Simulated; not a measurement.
# EuGa4: relaxing cell and atoms

The task, for EuGa4: one run (relaxing cell and atoms).

Computed with an electronic-structure code (DFT PBE, scalar-relativistic, plane waves, PAW, unless a step's input says otherwise).

**What was measured.**

EuGa₄, tetragonal BaAl₄-type phase (I4/mmm): what has been measured

Q: What are the lattice constants at low temperature?

A: Single-crystal neutron diffraction gives a = 4.3795 ± 0.0003 Å and c = 10.6302 ± 0.0007 Å at 4.5 K, in the antiferromagnetic state, and a = 4.3889 ± 0.0004 Å and c = 10.6479 ± 0.0005 Å at 30 K, in the paramagnetic state [1]. Single-crystal X-ray diffraction at 90 K gives a = 4.3904 ± 0.0007 Å and c = 10.6720 ± 0.0018 Å [2]. The 30 K and 90 K cells differ mainly in c, by 0.024 Å; thermal expansion acts in this direction but is probably too small to explain all of it, so differences of technique or sample are likely to contribute.

Q: How do the europium moments order?

A: The resistivity of flux-grown crystals drops sharply below a Néel temperature of 16.3 K [3, 4]. Neutron diffraction at 4.5 K finds the propagation vector (0 0 0) with the body-centring translation broken, so that corner and body-centre Eu moments are antiparallel [1]. A calculation of this state therefore needs both Eu atoms of the conventional cell. Zero-field ¹⁵³Eu NMR on powdered crystals at 4.2 K shows unequally spaced lines, which the source takes as evidence for moments in the basal plane [5].

Q: How large is the moment?

A: The neutron refinement gives 6.4 ± 0.2 μB per Eu at 4.5 K, which its authors consider close to the 7 μB of Eu²⁺ [1]. Magnetisation at 2 K saturates at 7 μB per Eu above 7.4 T, in the spin-polarised phase [3]. Thermal disorder at 4.5 K lowers the ordered moment slightly, but probably explains only part of the difference.

Q: What is known of the Fermi surface?

A: Shubnikov–de Haas oscillations at 1.7 K, with the field along c, contain four frequencies: 30, 77, 125 and 163 T [3, 4]. Cyclotron masses from the temperature dependence of the amplitude are 0.76, 0.68 and 0.74 mₑ for the 77, 125 and 163 T orbits respectively [3, 4]. The source relates these small pockets to Weyl nodal rings with the help of band calculations [3, 4]. All these values belong to the field-induced state with moments polarised along c, so the matching calculation is a ferromagnetic one, not that of the zero-field antiferromagnet. Many-body effects also raise a cyclotron mass above the bare band mass.

Q: What are the hyperfine fields and quadrupole frequencies?

A: Fits to zero-field NMR spectra at 4.2 K give an internal field of 27.08 T at the Eu nucleus and a ¹⁵³Eu quadrupole frequency of 30.5 MHz, defined as 3eQVzz/[2I(2I−1)h] [5]. An earlier Mössbauer value of the field, quoted there, is 26.6 T [5]. For gallium the field is about 3.03 T, with quadrupole frequencies of 5.08 MHz for ⁶⁹Ga and 3.21 MHz for ⁷¹Ga; the signal is assigned only tentatively to the Ga2 site [5]. Broad line tails point to a microscopically uneven electric environment at Eu [5], whereas an ideal crystal has a single field gradient there.

Sources

[1] "Magnetic structure of divalent europium compound EuGa$_4$ studied by single crystal time-of-flight neutron diffraction" (2016, arXiv:1607.02239)
[2] "Charge density wave behavior and order-disorder in the antiferromagnetic metallic series Eu(Ga_1-xAl_x)_4" (2018, arXiv:1804.02076)
[3] "Weyl nodal ring states and Landau quantization with very large magnetoresistance in square-net magnet EuGa$_4$" (2022, arXiv:2208.06407)
[4] "Weyl nodal ring states and Landau quantization with very large magnetoresistance in square-net magnet EuGa4" (2023, doi:10.1038/s41467-023-40767-z)
[5] "153Eu and 69,71Ga Zero-Field NMR Study of Antiferromagnetic State in EuGa4" (2013, arXiv:1309.1260)

Compared below:

From “Magnetic structure of divalent europium compound EuGa4 studied by single crystal time-of-flight neutron diffraction”, 2016, arxiv:1607.02239, for a bulk crystal of EuGa4 at 30 K: lattice constant a 4.3889 ± 0.0004 Å.

From “Weyl nodal ring states and Landau quantization with very large magnetoresistance in square-net magnet EuGa4”, 2022, arxiv:2208.06407, for a powder of EuGa4 at 300 K: lattice constant c 10.6612 ± 0.00019 Å.

The results are compared with them further down.

**1. The starting structure**

It takes space group I4/mmm (No. 139, tetragonal). The conventional cell has a = 4.390 Å, b = 4.390 Å, c = 10.670 Å, α = 90.00°, β = 90.00°, γ = 90.00°. Eu (site symmetry 4/mmm) has 16 Ga at 3.35 to 3.45 Å as nearest neighbours. Around Ga (site symmetry -4m2) lie 4 Ga at 2.61 Å. Around Ga (site symmetry 4mm) lie 5 Ga at 2.50 to 2.61 Å.

Structure file:

```xyz
5
Lattice="-2.1950 2.1950 5.3350 2.1950 -2.1950 5.3350 2.1950 2.1950 -5.3350" Properties=species:S:1:pos:R:3 pbc="T T T"
Eu    0.0000    0.0000    0.0000
Ga    0.0000    2.1950    2.6675
Ga    2.1950    0.0000    2.6675
Ga    0.0000    0.0000    4.0866
Ga    0.0000    0.0000    6.5834
```

**2. Relaxing cell and atoms: EuGa4, moments +**

Input file input.yaml:

```yaml
crystal:
  lattice:
    - [-2.195, 2.195, 5.335]
    - [2.195, -2.195, 5.335]
    - [2.195, 2.195, -5.335]
  atoms:
    - { symbol: Eu, position: [0.0, 0.0, 0.0], spin: 7.0 }
    - { symbol: Ga, position: [0.75, 0.25, 0.5] }
    - { symbol: Ga, position: [0.25, 0.75, 0.5] }
    - { symbol: Ga, position: [0.383, 0.383, 0.0] }
    - { symbol: Ga, position: [0.617, 0.617, 0.0] }
magnetization:
  spin_polarized: true
scf:
  occupations: { method: gaussian, width: 0.05 }
output:
  forces: true
  stress: true
  eigenvalues: true
  populations: true
  write_density: true
  write_potential: true
  elf: true
  volumetric_format: npy
kpoints:
  mp_grid: { grid: [14, 14, 14] }
hamiltonian:
  xc: pbe
relax:
  f_tol: 0.005
  max_steps: 60
  cell: { stress_tol: 0.03 }
```

Launch:

```console
> dft run input.yaml --threads 4 --pin off --max-ram 8192MiB --backend cpu --events-out ev --progress --plain --runs-dir out
```

The log of the run:

```text
Warning: RAYON_NUM_THREADS=4 ignored (pool sized by the plan → 4); use --threads N
Eu: projections on atomic orbitals take those of the free atom [Kr 4d10] 4f7 5s2 5p6 5d0 6s2, of charge +0.00 (hamiltonian.pseudopotentials.projection_atoms); the dataset's partial waves leave at most 1.0e-3 of an orbital's norm unspanned inside its sphere
Engine: dft, aarch64-unknown-linux-gnu
Pseudopotentials: kind: paw
Pseudopotential: Eu, paw, valence charge 17, recommended cutoff 420 eV (normal), Eu.paw
Pseudopotential: Ga, paw, valence charge 13, recommended cutoff 420 eV (normal), Ga.paw
Functional definition: PBE
  parameter kappa = 0.804
  parameter beta = 0.06672455060314922
  exchange = pbe_x(kappa = kappa, mu = beta*pi^2/3)
  correlation = pbe_c(beta = beta)
Crystal: 5 atoms, lattice volume = 102.817 Å³
Basis set: ecut = 420 eV, 2049 PW (Γ), exchange–correlation on 90×90×90 points (8 copies of the dense FFT grid, shifted against one another)
Bands: 46, of which v1, the nominal top of the filled ones, is band 35 counted from 1 (34 counted from 0)
Symmetry: 16 space group operations
Space group: I4/mmm (ITA 139), of the structure as read, at distance tolerance 4.7e-5 Å
Magnetic group: BNS 139.531 (UNI 1191), of the structure as read, at distance tolerance 4.7e-5 Å
k-points: 244 of 2744
Non-local potential: Eu, projectors of the file, l = 0: 3, l = 1: 2, l = 2: 2, l = 3: 3
Non-local potential: Ga, projectors of the file, l = 0: 2, l = 1: 2, l = 2: 3, l = 3: 1
PAW form: soft (Blöchl's): semilocal exchange-correlation on the pseudo side does not see the compensation charge
PAW one-centre angular grid: Eu, 590 points (default); XC on 64 Gauss nodes
PAW one-centre angular grid: Ga, 590 points (default); XC on 64 Gauss nodes
Initial density: superposition of atomic densities (chi_scale 0.1, normalization cell)
Starting moments: Σ|m| = 7 μB on 1 of 5 sites
Initial wavefunctions: pseudopotential atomic-orbital guess
Functional: x = pbe(κ = 0.804, μ = 0.2195149727645171), c = pbe(β = 0.06672455060314922)
iter 1 solved again at ethr=1.01e-3 eV; its pass at ethr=3.10e-3 eV (dr2=6.99e-1 eV) is discarded
SCF iter   1: F=—  HF=-23899.987666 eV  |F-HF|=—  |Δ(HF+E_count)|=         —  Δρ=2.77e-2 (↑2.77e-2 ↓1.83e-2)  dr2=7.00e-1  dr2_m=3.17e-1  M=6.775 μB ∫|m|=6.922 μB  β_m=0.30  ethr=1.01e-3  ⟨swp⟩=1.1  Hψ=113255  notcnv=0
Mixer restart at iter 1: flushing history
preconditioner: auto → Kerker (q_TF=auto, 2.553 Å⁻¹)  [metal: Δε(μ)=0.002 eV  Ē_g=14.571 eV  σ=0.050 eV  W_gap=0.02  n_scr=32 (ndim 8)  ℏωp=30.0 eV  f_vac=0.000  D(μ)=3.71/eV (n_scr^D=32)]
spin=Collinear: Kerker preconditioning applied to the charge; magnetization (m = ρ↑ − ρ↓) channel mixes plain (no charge-response kernel on spin).
SCF iter   2: F=—  HF=-23900.151323 eV  |F-HF|=—  |Δ(HF+E_count)|=   1.64e-1  Δρ=1.93e-2 (↑1.93e-2 ↓1.35e-2)  dr2=3.59e-1  dr2_m=1.49e-1  M=6.773 μB ∫|m|=6.930 μB  β_m=0.53  ethr=1.01e-3  ⟨swp⟩=3.6  Hψ=43591  notcnv=0
SCF iter   3: F=—  HF=-23900.511653 eV  |F-HF|=—  |Δ(HF+E_count)|=   3.60e-1  Δρ=1.12e-2 (↑1.12e-2 ↓4.63e-3)  dr2=1.20e-1  dr2_m=3.40e-2  M=6.818 μB ∫|m|=7.007 μB  β_m=0.63  ethr=5.20e-4  ⟨swp⟩=2.5  Hψ=41817  notcnv=0  defer=521
SCF iter   4: F=—  HF=-23900.732745 eV  |F-HF|=—  |Δ(HF+E_count)|=   2.21e-1  Δρ=4.78e-3 (↑4.78e-3 ↓1.87e-3)  dr2=5.04e-2  dr2_m=3.31e-3  M=6.870 μB ∫|m|=7.077 μB  β_m=0.82  ethr=1.74e-4  ⟨swp⟩=3.5  Hψ=49857  notcnv=0  defer=539
SCF iter   5: F=—  HF=-23900.785333 eV  |F-HF|=—  |Δ(HF+E_count)|=   5.26e-2  Δρ=1.81e-3 (↑1.81e-3 ↓7.97e-4)  dr2=9.95e-3  dr2_m=7.37e-4  M=6.912 μB ∫|m|=7.115 μB  β_m=0.89  ethr=7.30e-5  ⟨swp⟩=3.2  Hψ=51246  notcnv=0  defer=645
SCF iter   6: F=—  HF=-23900.785712 eV  |F-HF|=—  |Δ(HF+E_count)|=   3.79e-4  Δρ=1.53e-3 (↑1.53e-3 ↓8.78e-4)  dr2=2.75e-3  dr2_m=3.51e-4  M=6.909 μB ∫|m|=7.109 μB  β_m=0.72  ethr=1.44e-5  ⟨swp⟩=2.5  Hψ=46160  notcnv=0  defer=750
SCF iter   7: F=—  HF=-23900.784746 eV  |F-HF|=—  |Δ(HF+E_count)|=   9.66e-4  Δρ=2.41e-4 (↑2.21e-4 ↓2.41e-4)  dr2=2.15e-4  dr2_m=5.58e-6  M=6.904 μB ∫|m|=7.104 μB  β_m=0.86  ethr=3.99e-6  ⟨swp⟩=2.1  Hψ=45731  notcnv=0  defer=805
SCF iter   8: F=—  HF=-23900.784776 eV  |F-HF|=—  |Δ(HF+E_count)|=   2.99e-5  Δρ=7.22e-5 (↑7.09e-5 ↓7.22e-5)  dr2=2.10e-5  dr2_m=1.75e-7  M=6.903 μB ∫|m|=7.103 μB  β_m=0.93  ethr=3.11e-7  ⟨swp⟩=2.0  Hψ=37597  notcnv=0  defer=805
SCF iter   9: F=—  HF=-23900.784855 eV  |F-HF|=—  |Δ(HF+E_count)|=   7.85e-5  Δρ=5.22e-5 (↑5.22e-5 ↓2.24e-5)  dr2=5.33e-6  dr2_m=5.49e-7  M=6.904 μB ∫|m|=7.103 μB  β_m=0.97  ethr=3.05e-8  ⟨swp⟩=2.0  Hψ=39305  notcnv=0  defer=806
SCF iter  10: F=—  HF=-23900.784858 eV  |F-HF|=—  |Δ(HF+E_count)|=   3.49e-6  Δρ=2.34e-5 (↑2.34e-5 ↓1.67e-5)  dr2=1.27e-6  dr2_m=6.36e-8  M=6.904 μB ∫|m|=7.103 μB  β_m=0.78  ethr=7.72e-9  ⟨swp⟩=2.0  Hψ=39300  notcnv=0  defer=806
SCF iter  11: F=—  HF=-23900.784857 eV  |F-HF|=—  |Δ(HF+E_count)|=   8.75e-7  Δρ=1.98e-5 (↑1.98e-5 ↓8.18e-6)  dr2=4.99e-7  dr2_m=8.31e-8  M=6.904 μB ∫|m|=7.103 μB  β_m=0.69  ethr=1.84e-9  ⟨swp⟩=2.0  Hψ=39341  notcnv=0  defer=805
SCF iter  12: F=—  HF=-23900.784857 eV  |F-HF|=—  |Δ(HF+E_count)|=   1.32e-7  Δρ=5.05e-6 (↑5.05e-6 ↓3.14e-6)  dr2=5.78e-8  dr2_m=4.77e-9  M=6.904 μB ∫|m|=7.103 μB  β_m=0.85  ethr=7.23e-10  ⟨swp⟩=2.0  Hψ=39114  notcnv=0  defer=805
SCF iter  13: F=—  HF=-23900.784857 eV  |F-HF|=—  |Δ(HF+E_count)|=   2.61e-8  Δρ=4.25e-6 (↑4.25e-6 ↓1.02e-6)  dr2=2.18e-8  dr2_m=3.91e-9  M=6.904 μB ∫|m|=7.103 μB  β_m=0.75  ethr=8.37e-11  ⟨swp⟩=2.0  Hψ=37452  notcnv=0  defer=806
iter 14 did not close the SCF: its close was put off until two iterations running show no level that it waits for move by more than its bar (scf_convergence_deferred on its scf_iter line)
SCF iter  14: F=-23900.784857 eV  HF=-23900.784857 eV  |F-HF|=5.82e-11  |Δ(HF+E_count)|=   1.07e-8  Δρ=3.03e-7 (↑3.03e-7 ↓2.76e-7)  dr2=3.36e-10  dr2_m=6.46e-12  M=6.904 μB ∫|m|=7.103 μB  β_m=0.87  ethr=3.16e-11  ⟨swp⟩=9.7  Hψ=156768  notcnv=0
iter 15 did not close the SCF: its close was put off until two iterations running show no level that it waits for move by more than its bar (scf_convergence_deferred on its scf_iter line)
SCF iter  15: F=-23900.784857 eV  HF=-23900.784857 eV  |F-HF|=6.91e-11  |Δ(HF+E_count)|=  1.02e-10  Δρ=3.44e-7 (↑3.44e-7 ↓1.07e-7)  dr2=1.28e-10  dr2_m=2.68e-11  M=6.904 μB ∫|m|=7.103 μB  β_m=0.89  ethr=1.00e-12  ⟨swp⟩=4.5  Hψ=113743  notcnv=0
SCF iter  16: F=-23900.784857 eV  HF=-23900.784857 eV  |F-HF|=6.55e-11  |Δ(HF+E_count)|=  1.46e-11  Δρ=2.54e-7 (↑2.54e-7 ↓2.81e-8)  dr2=6.69e-11  dr2_m=1.45e-11  M=6.904 μB ∫|m|=7.103 μB  ethr=1.00e-12  ⟨swp⟩=5.0  Hψ=106238  notcnv=0
the search or the solves at the SCF's close seem to have found levels that the self-consistency loop had missed (the run counts 1). By its estimate they hold under 1e-12 electrons; where the run keeps them, the occupations were computed again with them
SCF 1 converged in 16 iterations: F = -23900.784857 eV  dr2 = 6.69e-11
relax step   1: F+E_penalty+E_count = -23900.78485748 eV  Δ(F+E_penalty+E_count) = +0.000e0 eV  max|allowed force component| = 1.017e-1 eV/Å  Δτ_max = 0.0000 Å  P = +0.752 GPa  Ω = 102.817 Å³  (16 SCF iters, dr2 threshold 1.00e-7 eV, accepted)
[... 17 lines left out ...]
relax step   2: F+E_penalty+E_count = -23900.78961442 eV  Δ(F+E_penalty+E_count) = -4.757e-3 eV  max|allowed force component| = 2.175e-2 eV/Å  Δτ_max = 0.0005 Å  P = +0.075 GPa  Ω = 104.128 Å³  energy of the carried Pulay correction = -5.089e-4 eV  (8 SCF iters, dr2 threshold 5.00e-7 eV, accepted)
[... 29 lines left out ...]
relax step   4: F+E_penalty+E_count = -23900.79022467 eV  Δ(F+E_penalty+E_count) = -5.667e-4 eV  max|allowed force component| = 1.847e-3 eV/Å  Δτ_max = 0.0000 Å  P = -0.005 GPa  Ω = 104.284 Å³  stress off target by 1.06e-2 GPa  SCF on the basis re-selected at this cell (its energy is not comparable with the rows above)  (10 SCF iters)
[... 1 line left out ...]
SCF converged after 10 iterations
Magnetization: 6.8974 μB (37.9487 up, 31.0513 down)
Absolute magnetization: 7.0987 μB (∫|ρ↑−ρ↓|, with the PAW one-centre terms)
Spin contamination: 0.0781 ħ² per cell (⟨S²⟩ above its minimum at these occupations)
Per-site moments (μB) at R_I (Å): [(6.808901971317305, 1.3895021952440154), (-0.012414700458117683, 1.0840232202572024), (-0.012414700458117467, 1.0840232202572024), (-0.015052416093779834, 1.0263348181699077), (-0.015052416093779173, 1.0263348181699077)]
Free energy (F): -23900.790225 eV
Harris-Foulkes:  -23900.790225 eV  (|F-HF|=0.00e0)
Internal energy: -23900.788127 eV  (E = F + TS)
E sigma→0 (E₀):  -23900.789176 eV
Entropy (-TS):   -0.002098 eV (-0.420 meV/atom)
Fermi energy:    11.024721 eV
--- Per-component energies (eV) ---
  E_band       = -97.608807
  E_kinetic    = 815.746148
  E_local      = -9164.192072  (includes V_loc(G=0)·N_el)
  E_nonlocal   = 2161.263414
  E_hartree    = 4188.891827
  E_xc         = -456.807494
  E_vxc        = -438.800955  (∫ρ·V_xc dr)
  E_paw        = -14332.708847  (= ΣΔE_a)
  E_vpaw       = -1849.408466  (= ΣTr[D̂ρ^β])
  E_aug_tail   = -0.000439  (compensation charges beyond the density's cutoff)
  E_ewald      = -7112.980664
  E_smearing   = -0.002098  (= −TS)
  E_closure    = -0.000000  (closes the sum)
  Σ components = -23900.790225   (vs F -23900.790225, Δ=0.00e0)
--- Forces (eV/Å), atoms counted from 1 ---
  atom   1  Eu     0.00000000     0.00000000     0.00000000
  atom   2  Ga    -0.00000000    -0.00000000     0.00000000
  atom   3  Ga    -0.00000000    -0.00000000     0.00000000
  atom   4  Ga     0.00000000    -0.00000000     0.00184689
  atom   5  Ga     0.00000000     0.00000000    -0.00184689
  max |Σ_I F_I| component: 1.73e-17 eV/Å
--- Stress (GPa, compression-positive) ---
       -0.002208       0.000000      -0.000000
        0.000000      -0.002208       0.000000
        0.000000      -0.000000      -0.010616
  P = ⅓ Tr σ = -0.0050 GPa (-0.050 kbar)
--- Band table (eV; the first three rows and the last of 488) ---
[... 4 lines left out ...]
--- Relaxed structure (3 steps of the walk, 3 accepted, 1 SCFs on fresh bases) ---
  F+E_penalty+E_count = -23900.79022467 eV   max|allowed force component| = 1.847e-3 eV/Å   (the final SCF, on the basis selected at the relaxed cell)
  cell:  # Å, volume = 104.2839 Å³
    - [-2.213491023518004, 2.213491023518004, 5.321104189053063]
    - [2.213491023518004, -2.213491023518004, 5.321104189053063]
    - [2.213491023518004, 2.213491023518004, -5.321104189053063]
  atoms:
    - { symbol: Eu, position: [2.032243997161208e-21, 2.0322439971612394e-21, 3.4411191346896095e-35] }
    - { symbol: Ga, position: [0.75, 0.25000000000000006, 0.5] }
    - { symbol: Ga, position: [0.25000000000000006, 0.75, 0.5] }
    - { symbol: Ga, position: [0.3831030027187176, 0.3831030027187176, -1.8779320675203318e-35] }
    - { symbol: Ga, position: [0.6168969972812823, 0.6168969972812823, -1.7808760279529252e-35] }
--- Löwdin populations: 5 sites ---
  site symbol       q [e]    m [muB]
     0     Eu     16.6456     7.0004
     1     Ga     13.0107    -0.0186
     2     Ga     13.0107    -0.0186
     3     Ga     13.1337    -0.0347
     4     Ga     13.1337    -0.0347
  spilling = 0.000951 (of n_electrons = 69.000000)
```

Wall time 3.1 min (4 threads of Arm Neoverse V2, shared host); peak memory 1.7 GiB.

Relaxation path:

| step | energy from step 1 (eV/cell) | largest force component (eV/Å) | pressure (GPa) | volume (Å³) |
| --- | --- | --- | --- | --- |
| 1 | 0.0000 | 0.1017 | 0.75 | 102.82 |
| 2 | -0.0048 | 0.0217 | 0.07 | 104.13 |
| 3 | -0.0048 | 0.0018 | 0.00 | 104.28 |
| 4 | -0.0054 | 0.0018 | -0.01 | 104.28 |

Step 1 is the start. Step 4 repeats the geometry before it on a plane-wave basis chosen anew for that cell, so its energy need not be comparable with the rows above.

Lengths and angles in the start's conventional setting:

|  | before | after | change |
| --- | --- | --- | --- |
| a (Å) | 4.390 | 4.427 | +0.8 % |
| b (Å) | 4.390 | 4.427 | +0.8 % |
| c (Å) | 10.670 | 10.642 | -0.3 % |
| volume (Å³/atom) | 20.56 | 20.86 | +1.4 % |
| shortest distance (Å) | 2.497 | 2.488 | -0.3 % |
| space group (0.01 Å) | I4/mmm | I4/mmm | same |

Forces and stress were held to the start's 16 operations: a distortion of lower symmetry was not tested.

Per atom:

```tsv
atom	moment in the atom's sphere (μB)	Löwdin electrons
Eu1	6.81	16.65
Ga2	-0.01	13.01
Ga3	-0.01	13.01
Ga4	-0.02	13.13
Ga5	-0.02	13.13
```

The maps below are laid out on this run's own conventional cell (a, b, c = 4.427, 4.427, 10.642 Å).

Density in a lattice plane of the grid's cell (edges 4.43 and 10.64 Å, at 0.000 of the third edge), which holds Eu and Ga.

Ten even steps from '0' (0.05 e/Å³) to '9' (46.02 e/Å³):
```
1000000000
0000000000
0000000000
0000000000
0000191000
0000000000
3000000000
7100000001
0000000000
0000000000
0000000000
7100000001
3000000000
0000000000
0000191000
0000000000
0000000000
0000000000
1000000000
3100000001
```
Columns run along the first of these edges and rows up along the second, over one cell in 10 and 20 even steps from the bottom left corner. Atoms in the plane (fractional): Eu at (0.00, 0.00), Ga at (0.50, 0.75), Ga at (0.50, 0.25), Ga at (0.00, 0.38), Ga at (0.00, 0.62).

ELF in the same plane.

Values, 12 rows by 6 columns:
```
0.70 0.35 0.13 0.36 0.13 0.35
0.06 0.15 0.36 0.31 0.36 0.15
0.29 0.35 0.23 0.36 0.23 0.35
0.10 0.30 0.45 0.31 0.45 0.29
0.08 0.27 0.43 0.36 0.43 0.27
0.54 0.55 0.26 0.10 0.26 0.55
0.08 0.27 0.43 0.36 0.43 0.27
0.10 0.29 0.45 0.31 0.45 0.30
0.29 0.35 0.23 0.36 0.23 0.35
0.06 0.15 0.36 0.31 0.36 0.15
0.70 0.35 0.13 0.36 0.13 0.35
0.00 0.77 0.07 0.10 0.07 0.77
```
Columns run along the first of these edges and rows up along the second, over one cell in 6 and 12 even steps from the bottom left corner. Atoms in the plane (fractional): Eu at (0.00, 0.00), Ga at (0.50, 0.75), Ga at (0.50, 0.25), Ga at (0.00, 0.38), Ga at (0.00, 0.62).

Both are smooth fields of the valence electrons: close to the nuclei they are not physical.

Spin density (up less down) in a lattice plane of the grid's cell (edges 4.43 and 10.64 Å, at 0.000 of the third edge), which holds Eu and Ga.

Ten even steps from '0' (-0.01 e/Å³) to '9' (17.55 e/Å³):
```
1000000000
0000000000
0000000000
0000000000
0000000000
0000000000
0000000000
0000000000
0000000000
0000000000
0000000000
0000000000
0000000000
0000000000
0000000000
0000000000
0000000000
0000000000
1000000000
9300000003
```
Columns run along the first of these edges and rows up along the second, over one cell in 10 and 20 even steps from the bottom left corner. Atoms in the plane (fractional): Eu at (0.00, 0.00), Ga at (0.50, 0.75), Ga at (0.50, 0.25), Ga at (0.00, 0.38), Ga at (0.00, 0.62).

Outside the cores ELF peaks at 0.58 between the atoms, 1.4 Å from Ga.

**3. The runs side by side**

| step | volume (Å³/atom) | pressure (GPa) | energy (eV) | gap on the mesh (eV) | moment (μB/cell) | largest site moment (μB) | time |
| --- | --- | --- | --- | --- | --- | --- | --- |
| 2 | 20.86 | 0.0 | -23900.789 | 0.00 | 6.90 | 6.81 | 3.1 min |

| quantity | value |
| --- | --- |
| relaxed cell, step 2 (conventional) | a = 4.427 Å, b = 4.427 Å, c = 10.642 Å, α = 90.00°, β = 90.00°, γ = 90.00° |

**Reading.** Measured lattice constant a of EuGa4: 4.3889 Å (30 K; “Magnetic structure of divalent europium compound EuGa4 studied by single crystal time-of-flight neutron diffraction”, 2016, arxiv:1607.02239). This calculation gives 4.427 Å (+0.9 %). 4 values of this kind are on record (4.3795 to 4.39564 Å); this one was drawn at random among those near their median, those with a stated uncertainty first. Against the measured lattice constant c of EuGa4, 10.6612 Å (300 K; powder; “Weyl nodal ring states and Landau quantization with very large magnetoresistance in square-net magnet EuGa4”, 2022, arxiv:2208.06407), the calculated 10.642 Å is off by -0.2 %. 4 values of this kind are on record (10.6302 to 10.672 Å); this one was drawn at random among those near their median, those with a stated uncertainty first. That is the cell relaxed with PBE, without thermal expansion or zero-point motion. The magnetic state reached may not be the lowest one. Spin-orbit coupling is left out for Eu.
